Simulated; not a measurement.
# MgSb2O6: the cell at several levels of theory, part 2 of 2

Plane waves. Earlier steps stand in the parts before.

## (3) r2SCAN: cell and atoms

It starts from the cell of step 2.

The input, input.yaml:

```yaml
crystal:
  lattice:
    - [4.7326198321, 0.0, 0.0]
    - [0.0, 4.7326198321, 0.0]
    - [0.0, 0.0, 9.3874958919]
  atoms:
    - { symbol: Mg, position: [0.0, 0.0, 0.0] }
    - { symbol: Mg, position: [0.5, 0.5, 0.5] }
    - { symbol: Sb, position: [0.5, 0.5, 0.8322699587] }
    - { symbol: Sb, position: [0.0, 0.0, 0.3322699587] }
    - { symbol: Sb, position: [0.5, 0.5, 0.1677300413] }
    - { symbol: Sb, position: [0.0, 0.0, 0.6677300413] }
    - { symbol: O, position: [0.6974828683, 0.6974828683, 0.6713417734] }
    - { symbol: O, position: [0.3025171317, 0.3025171317, 0.6713417734] }
    - { symbol: O, position: [0.6974828683, 0.6974828683, 0.3286582266] }
    - { symbol: O, position: [0.1974828683, 0.8025171317, 0.1713417734] }
    - { symbol: O, position: [0.8025171317, 0.1974828683, 0.1713417734] }
    - { symbol: O, position: [0.8025171317, 0.1974828683, 0.8286582266] }
    - { symbol: O, position: [0.3101795261, 0.3101795261, 0.0] }
    - { symbol: O, position: [0.1898204739, 0.8101795261, 0.5] }
    - { symbol: O, position: [0.8101795261, 0.1898204739, 0.5] }
    - { symbol: O, position: [0.6898204739, 0.6898204739, 0.0] }
    - { symbol: O, position: [0.3025171317, 0.3025171317, 0.3286582266] }
    - { symbol: O, position: [0.1974828683, 0.8025171317, 0.8286582266] }
kpoints:
  mp_grid: { grid: [6, 6, 4] }
hamiltonian:
  xc: r2scan
scf:
  occupations: { method: fermi_dirac, width: 0.02 }
relax:
  f_tol: 0.005
  cell: {}
output:
  write_density: true
  write_potential: true
  elf: true
  volumetric_format: npy
```

The program printed:

```text
Engine: dft, x86_64-unknown-linux-gnu
Pseudopotentials: kind: paw
Pseudopotential: Mg, paw, valence charge 10, recommended cutoff 500 eV (meta_gga), Mg.paw
Pseudopotential: Sb, paw, valence charge 15, recommended cutoff 500 eV (meta_gga), Sb.paw
Pseudopotential: O, paw, valence charge 6, recommended cutoff 500 eV (meta_gga), O.paw
Functional definition: r2SCAN
  parameter k0 = 0.174
  parameter k1 = 0.065
  parameter a1 = 4.9479
  exchange = r2scan_x(k0 = k0, k1 = k1, a1 = a1)
  correlation = r2scan_c
Crystal: 18 atoms, lattice volume = 210.258 Å³
Basis set: ecut = 500 eV, 5387 PW (Γ), exchange–correlation on 144×144×288 points (64 copies of the dense FFT grid, shifted against one another)
Bands: 94, of which v1, the nominal top of the filled ones, is band 76 counted from 1 (75 counted from 0)
Symmetry: 16 space group operations
Space group: P42/mnm (ITA 136), of the structure as read, at distance tolerance 5.9e-5 Å
k-points: 30 of 144
Non-local potential: Mg, projectors of the file, l = 0: 3, l = 1: 2, l = 2: 1
Non-local potential: Sb, projectors of the file, l = 0: 2, l = 1: 2, l = 2: 2, l = 3: 2
Non-local potential: O, projectors of the file, l = 0: 2, l = 1: 2, l = 2: 1
PAW form: soft (Blöchl's): semilocal exchange-correlation on the pseudo side does not see the compensation charge
PAW frozen core: Mg, regenerated for the run's functional (the file was generated under x = pbe(κ = 0.804, μ = 0.2195149727645171), c = pbe(β = 0.06672455060314922))
PAW frozen core: Sb, regenerated for the run's functional (the file was generated under x = pbe(κ = 0.804, μ = 0.2195149727645171), c = pbe(β = 0.06672455060314922))
PAW frozen core: O, regenerated for the run's functional (the file was generated under x = pbe(κ = 0.804, μ = 0.2195149727645171), c = pbe(β = 0.06672455060314922))
PAW one-centre angular grid: Mg, 302 points (default); XC on 224 Gauss nodes
PAW one-centre angular grid: Sb, 590 points (default); XC on 160 Gauss nodes
PAW one-centre angular grid: O, 302 points (default); XC on 160 Gauss nodes
Initial density: superposition of atomic densities (neutral atoms: chi_scale 0, normalization atom), corrected by the library's trained network
Initial wavefunctions: pseudopotential atomic-orbital guess
Functional: x = r2scan, c = r2scan; τ floored in thin density (d = 2e-4 eV/Å³)
SCF iter   1: F=—  HF=-36675.718653 eV  |F-HF|=—  |Δ(HF+E_count)|=         —  Δρ=1.05e-2  dr2=1.98e-1  dr2_τ=8.33e-1  ethr=1.77e-3  ⟨swp⟩=5.7  Hψ=10992  notcnv=0  defer=114
preconditioner: auto → Resta (q_TF=auto, 2.585 Å⁻¹)  ε∞=2.8  [insulator: Δε(μ)=1.708 eV  Ē_g=22.386 eV  σ=0.020 eV  W_gap=1.00  n_scr=54 (ndim 8)  ℏωp=29.9 eV  f_vac=0.032  D(μ)=0.00/eV (n_scr^D=0)  ε∞_Penn≈2.8]
SCF iter   2: F=—  HF=-36676.056716 eV  |F-HF|=—  |Δ(HF+E_count)|=   3.38e-1  Δρ=6.04e-3  dr2=4.21e-2  dr2_τ=3.91e-3  ethr=1.30e-4  ⟨swp⟩=2.8  Hψ=5276  notcnv=0  defer=360
SCF iter   3: F=—  HF=-36676.055167 eV  |F-HF|=—  |Δ(HF+E_count)|=   1.55e-3  Δρ=1.56e-3  dr2=4.04e-3  dr2_τ=6.02e-4  ethr=2.77e-5  ⟨swp⟩=2.2  Hψ=4695  notcnv=0  defer=360
SCF iter   4: F=—  HF=-36676.055441 eV  |F-HF|=—  |Δ(HF+E_count)|=   2.74e-4  Δρ=5.57e-4  dr2=4.90e-4  dr2_τ=9.91e-5  ethr=2.66e-6  ⟨swp⟩=2.0  Hψ=4320  notcnv=0  defer=360
SCF iter   5: F=—  HF=-36676.054266 eV  |F-HF|=—  |Δ(HF+E_count)|=   1.18e-3  Δρ=1.42e-4  dr2=2.77e-5  dr2_τ=3.50e-6  ethr=3.22e-7  ⟨swp⟩=2.0  Hψ=3964  notcnv=0  defer=360
SCF iter   6: F=—  HF=-36676.055222 eV  |F-HF|=—  |Δ(HF+E_count)|=   9.55e-4  Δρ=4.26e-5  dr2=3.80e-6  dr2_τ=3.08e-7  ethr=1.82e-8  ⟨swp⟩=2.0  Hψ=4308  notcnv=0  defer=360
SCF iter   7: F=-36676.055221 eV  HF=-36676.055221 eV  |F-HF|=3.04e-8  |Δ(HF+E_count)|=   4.93e-7  Δρ=6.87e-6  dr2=8.94e-8  dr2_τ=8.85e-9  ethr=6.58e-11  ⟨swp⟩=8.0  Hψ=21236  notcnv=0
SCF 1 converged in 7 iterations: F = -36676.055221 eV  dr2 = 8.94e-8
relax step   1: F+E_penalty+E_count = -36676.05522110 eV  Δ(F+E_penalty+E_count) = +0.000e0 eV  max|allowed force component| = 2.874e-1 eV/Å  Δτ_max = 0.0000 Å  P = -7.903 GPa  Ω = 210.258 Å³  (7 SCF iters, dr2 threshold 1.00e-7 eV, accepted)
[... 13 lines left out ...]
relax step   2: F+E_penalty+E_count = -36676.27659053 eV  Δ(F+E_penalty+E_count) = -2.214e-1 eV  max|allowed force component| = 7.812e-2 eV/Å  Δτ_max = 0.0106 Å  P = -1.309 GPa  Ω = 203.411 Å³  energy of the carried Pulay correction = +3.550e-3 eV  (6 SCF iters, dr2 threshold 1.80e-6 eV, accepted)
[... 10 lines left out ...]
relax step   3: F+E_penalty+E_count = -36676.28483474 eV  Δ(F+E_penalty+E_count) = -8.244e-3 eV  max|allowed force component| = 4.848e-2 eV/Å  Δτ_max = 0.0075 Å  P = +0.074 GPa  Ω = 201.811 Å³  energy of the carried Pulay correction = +4.397e-3 eV  (5 SCF iters, dr2 threshold 1.80e-6 eV, accepted)
[... 8 lines left out ...]
relax step   4: F+E_penalty+E_count = -36676.28546678 eV  Δ(F+E_penalty+E_count) = -6.320e-4 eV  max|allowed force component| = 3.427e-2 eV/Å  Δτ_max = 0.0020 Å  P = +0.115 GPa  Ω = 201.707 Å³  energy of the carried Pulay correction = +4.452e-3 eV  (4 SCF iters, dr2 threshold 5.56e-7 eV, accepted)
[... 9 lines left out ...]
relax step   5: F+E_penalty+E_count = -36676.28556942 eV  Δ(F+E_penalty+E_count) = -1.026e-4 eV  max|allowed force component| = 4.384e-3 eV/Å  Δτ_max = 0.0009 Å  P = +0.003 GPa  Ω = 201.801 Å³  energy of the carried Pulay correction = +4.402e-3 eV  (5 SCF iters, dr2 threshold 7.34e-8 eV, accepted)
[... 8 lines left out ...]
relax step   6: F+E_penalty+E_count = -36676.28059125 eV  Δ(F+E_penalty+E_count) = +4.978e-3 eV  max|allowed force component| = 4.443e-3 eV/Å  Δτ_max = 0.0000 Å  P = +0.026 GPa  Ω = 201.801 Å³  stress off target by 3.88e-2 GPa  SCF on the basis re-selected at this cell (its energy is not comparable with the rows above)  (5 SCF iters)
basis re-selected at this cell: Δ(F+E_penalty+E_count) = +4.978e-3 eV, ΔP = +0.023 GPa vs the last step (what re-selecting the basis moved, of the pressure what is left beyond the Pulay correction that the steps carried, after the strain that the cell walked since its last selection, with what the two solves' SCF thresholds leave and, on support functions, any second-order correction that the steps lacked; it is no measure of the basis error at this ecutwfc). This SCF's stress stands 3.88e-2 GPa from its target on what of the cell is left free (relax.cell.stress_tol is 5.00e-2 GPa) and its largest allowed force component is 4.44e-3 eV/Å (relax.f_tol is 5.00e-3 eV/Å): within both
SCF converged after 5 iterations
Free energy (F): -36676.280591 eV
Harris-Foulkes:  -36676.280591 eV  (|F-HF|=7.28e-11)
Internal energy: -36676.280591 eV  (E = F + TS)
E sigma→0 (E₀):  -36676.280591 eV
Fermi energy:    9.622498 eV
--- Per-component energies (eV) ---
  E_band       = -1344.728309
  E_kinetic    = 3120.657158
  E_local      = -12668.613192  (includes V_loc(G=0)·N_el)
  E_nonlocal   = 2253.955393
  E_hartree    = 5114.335925
  E_xc         = -1446.256914
  E_vxc        = -1759.066356  (∫ρ·V_xc dr)
  E_paw        = -20966.819614  (= ΣΔE_a)
  E_vpaw       = -2632.899395  (= ΣTr[D̂ρ^β])
  E_aug_tail   = 0.012533  (compensation charges beyond the density's cutoff)
  E_vtau       = 112.553231  (kinetic-family band-sum trace: ∫τ·v_τ [+ j·A + Jᵃ·Aᵃ] dr)
  E_ewald      = -12085.140321
  E_core_change = 1.588441  (= ΣΔE_core)
  E_smearing   = -0.000000  (= −TS)
  E_closure    = -0.000000  (closes the sum)
  Σ components = -36676.280591   (vs F -36676.280591, Δ=0.00e0)
--- Forces (eV/Å), atoms counted from 1 ---
  atom   1  Mg     0.00000000     0.00000000     0.00000000
  atom   2  Mg    -0.00000000     0.00000000     0.00000000
  atom   3  Sb    -0.00000000     0.00000000     0.00444259
  atom   4  Sb     0.00000000    -0.00000000     0.00444259
  atom   5  Sb     0.00000000    -0.00000000    -0.00444259
  atom   6  Sb    -0.00000000     0.00000000    -0.00444259
  atom   7  O     -0.00026731    -0.00026731     0.00025500
  atom   8  O      0.00026731     0.00026731     0.00025500
  atom   9  O     -0.00026731    -0.00026731    -0.00025500
  atom  10  O     -0.00026731     0.00026731     0.00025500
  atom  11  O      0.00026731    -0.00026731     0.00025500
  atom  12  O      0.00026731    -0.00026731    -0.00025500
  atom  13  O     -0.00020013    -0.00020013     0.00000000
  atom  14  O      0.00020013    -0.00020013    -0.00000000
  atom  15  O     -0.00020013     0.00020013     0.00000000
  atom  16  O      0.00020013     0.00020013    -0.00000000
  atom  17  O      0.00026731     0.00026731    -0.00025500
  atom  18  O     -0.00026731     0.00026731    -0.00025500
  max |Σ_I F_I| component: 3.79e-18 eV/Å
--- Stress (GPa, compression-positive) ---
        0.019104      -0.000000       0.000000
       -0.000000       0.019104       0.000000
        0.000000       0.000000       0.038802
  P = ⅓ Tr σ = 0.0257 GPa (0.257 kbar)
--- Band table (eV; the first three rows and the last of 30) ---
  k-point 0: bands = ["-66.3907", "-66.3907", "-31.5290", "-31.5289", "-31.5092", "-31.5092", "-31.4896", "-31.4896", "-21.0718", "-21.0324", "-21.0324", "-21.0033", "-20.9549", "-20.9105", "-20.9105", "-20.8657", "-20.8064", "-20.7792", "-20.7376", "-20.7329", "-20.7301", "-20.7301", "-20.7300", "-20.7205", "-20.7168", "-20.7121", "-20.7017", "-20.7017", "-12.1990", "-11.4850", "-11.1135", "-9.9483", "-9.8748", "-9.8748", "-9.5702", "-9.5702", "-9.0857", "-8.9459", "-8.9459", "-8.9035", "-1.9711", "-1.1156", "1.7103", "1.9900", "3.4381", "3.4381", "3.5036", "3.5036", "3.7583", "3.7873", "3.8099", "4.4157", "4.6334", "4.6334", "4.8286", "5.3697", "5.4152", "5.4152", "5.5048", "5.6951", "5.9417", "5.9535", "6.1812", "6.1812", "6.7455", "6.8372", "6.8372", "7.3458", "7.3458", "7.3871", "7.3871", "7.4639", "7.7689", "7.8188", "7.8188", "8.5631", "10.6800", "12.8510", "14.1366", "15.7230", "15.7230", "15.7421", "17.5207", "18.1895", "18.1895", "18.4718", "18.4779", "19.5528", "19.7534", "19.7534", "20.1858", "20.1858", "20.2751", "20.3866"]
[... 3 lines left out ...]
--- Relaxed structure (5 steps of the walk, 5 accepted, 1 SCFs on fresh bases) ---
  F+E_penalty+E_count = -36676.28059125 eV   max|allowed force component| = 4.443e-3 eV/Å   (the final SCF, on the basis selected at the relaxed cell)
  cell:  # Å, volume = 201.8013 Å³
    - [4.667407142784841, -6.825838230103018e-35, -7.376696434651114e-34]
    - [2.383055803141229e-34, 4.667407142784841, -6.753987301365092e-34]
    - [-8.361267663946311e-34, -1.3397025388657897e-33, 9.26344557162848]
  atoms:
    - { symbol: Mg, position: [-4.454553642033296e-21, 8.272742478062055e-21, 2.847255064849809e-20] }
    - { symbol: Mg, position: [0.5, 0.5, 0.5] }
    - { symbol: Sb, position: [0.5, 0.5, 0.8322910577055651] }
    - { symbol: Sb, position: [-4.45455364203395e-21, 8.272742478062935e-21, 0.33229105770556505] }
    - { symbol: Sb, position: [0.5, 0.5, 0.16770894229443495] }
    - { symbol: Sb, position: [-4.4545536420338e-21, 8.272742478062935e-21, 0.6677089422944349] }
    - { symbol: O, position: [0.6984440848724208, 0.6984440848724208, 0.6720006620478775] }
    - { symbol: O, position: [0.3015559151275792, 0.3015559151275792, 0.6720006620478775] }
    - { symbol: O, position: [0.6984440848724208, 0.6984440848724208, 0.32799933795212244] }
    - { symbol: O, position: [0.19844408487242082, 0.8015559151275794, 0.17200066204787748] }
    - { symbol: O, position: [0.8015559151275794, 0.19844408487242082, 0.17200066204787748] }
    - { symbol: O, position: [0.8015559151275794, 0.19844408487242082, 0.8279993379521224] }
    - { symbol: O, position: [0.3100945695947214, 0.3100945695947214, 2.847255064849807e-20] }
    - { symbol: O, position: [0.18990543040527866, 0.8100945695947215, 0.5] }
    - { symbol: O, position: [0.8100945695947215, 0.18990543040527866, 0.5] }
    - { symbol: O, position: [0.6899054304052786, 0.6899054304052786, 2.847255064849807e-20] }
    - { symbol: O, position: [0.3015559151275792, 0.3015559151275792, 0.32799933795212244] }
    - { symbol: O, position: [0.19844408487242082, 0.8015559151275794, 0.8279993379521224] }
```

Run time: 43 s. Hardware: 1 × NVIDIA H100 80GB HBM3 with 4 threads of AMD EPYC 7R13 (Zen 3), shared host; peak host memory 1.3 GiB.

The steps:

| step | energy change (meV/atom) | largest force (eV/Å) | pressure (GPa) | volume (Å³/atom) |
| --- | --- | --- | --- | --- |
| 1 | 0.0 | 0.2874 | -7.90 | 11.681 |
| 2 | -12.3 | 0.0781 | -1.31 | 11.301 |
| 3 | -12.8 | 0.0485 | 0.07 | 11.212 |
| 4 | -12.8 | 0.0343 | 0.12 | 11.206 |
| 5 | -12.8 | 0.0044 | 0.00 | 11.211 |
| 6 | -12.5 | 0.0044 | 0.03 | 11.211 |

Step 6 solves the same cell on a plane-wave basis chosen anew, so the energy can jump there without a move.

The table lists every geometry solved, with passes on a fresh basis, whose energies don't compare exactly with the rows above.

```
                         before     after   change
                a (Å)     4.733     4.667  -1.38 %
                c (Å)     9.387     9.263  -1.32 %
     volume (Å³/atom)    11.681    11.211  -4.02 %
shortest distance (Å)     2.007     1.980  -1.36 %
          space group  P4_2/mnm  P4_2/mnm     same
```

Density in a lattice plane of the grid's cell (edges 4.67 and 9.26 Å, at 0.000 of the third edge), which holds Mg and Sb.

Ten even steps from ' ' (0.03 e/Å³) to '@' (31.50 e/Å³):
```
::                      
                        
                        
                        
                        
==..                  ..
**::                  ::
                        
                        
                        
                        
                        
**::                  ::
==..                  ..
                        
                        
                        
                        
::                      
@@--                  --
```
Columns run along the first of these edges and rows up along the second, over one cell in 12 and 20 even steps from the bottom left corner. Atoms in the plane (fractional): Mg at (1.00, 0.00), Sb at (1.00, 0.33), Sb at (1.00, 0.67).

ELF in the same plane.

Values, 12 rows by 6 columns:
```
0.09 0.11 0.05 0.01 0.05 0.11
0.07 0.60 0.47 0.01 0.47 0.60
0.18 0.21 0.08 0.01 0.08 0.21
0.00 0.22 0.08 0.01 0.08 0.22
0.18 0.25 0.08 0.01 0.08 0.25
0.09 0.62 0.51 0.01 0.51 0.62
0.18 0.25 0.08 0.01 0.08 0.25
0.00 0.22 0.08 0.01 0.08 0.22
0.18 0.21 0.08 0.01 0.08 0.21
0.07 0.60 0.47 0.01 0.47 0.60
0.09 0.11 0.05 0.01 0.05 0.11
0.17 0.10 0.05 0.01 0.05 0.10
```
Columns run along the first of these edges and rows up along the second, over one cell in 6 and 12 even steps from the bottom left corner. Atoms in the plane (fractional): Mg at (1.00, 0.00), Sb at (1.00, 0.33), Sb at (1.00, 0.67).

Both are smooth fields of the valence electrons: close to the nuclei they are not physical.

Outside the cores ELF peaks at 0.87 in the shell around O, 0.6 Å from O; 0.86 beside O, off the lines to its neighbours, 0.6 Å from O.

## (4) Results

What follows sums up all 2 parts.

```
 level  a (Å)  c (Å)  volume (Å³/atom)  space group  SCF geometries
   PBE  4.733  9.387            11.681     P4_2/mnm               8
r2SCAN  4.667  9.263            11.211     P4_2/mnm               6
```

What this shows: The first relaxation changed the volume by +4.4 % from the start. The volume runs from r2SCAN (least) to PBE (most), a spread of 4.2 %, or 1.4 % in length if all axes shared it alike.
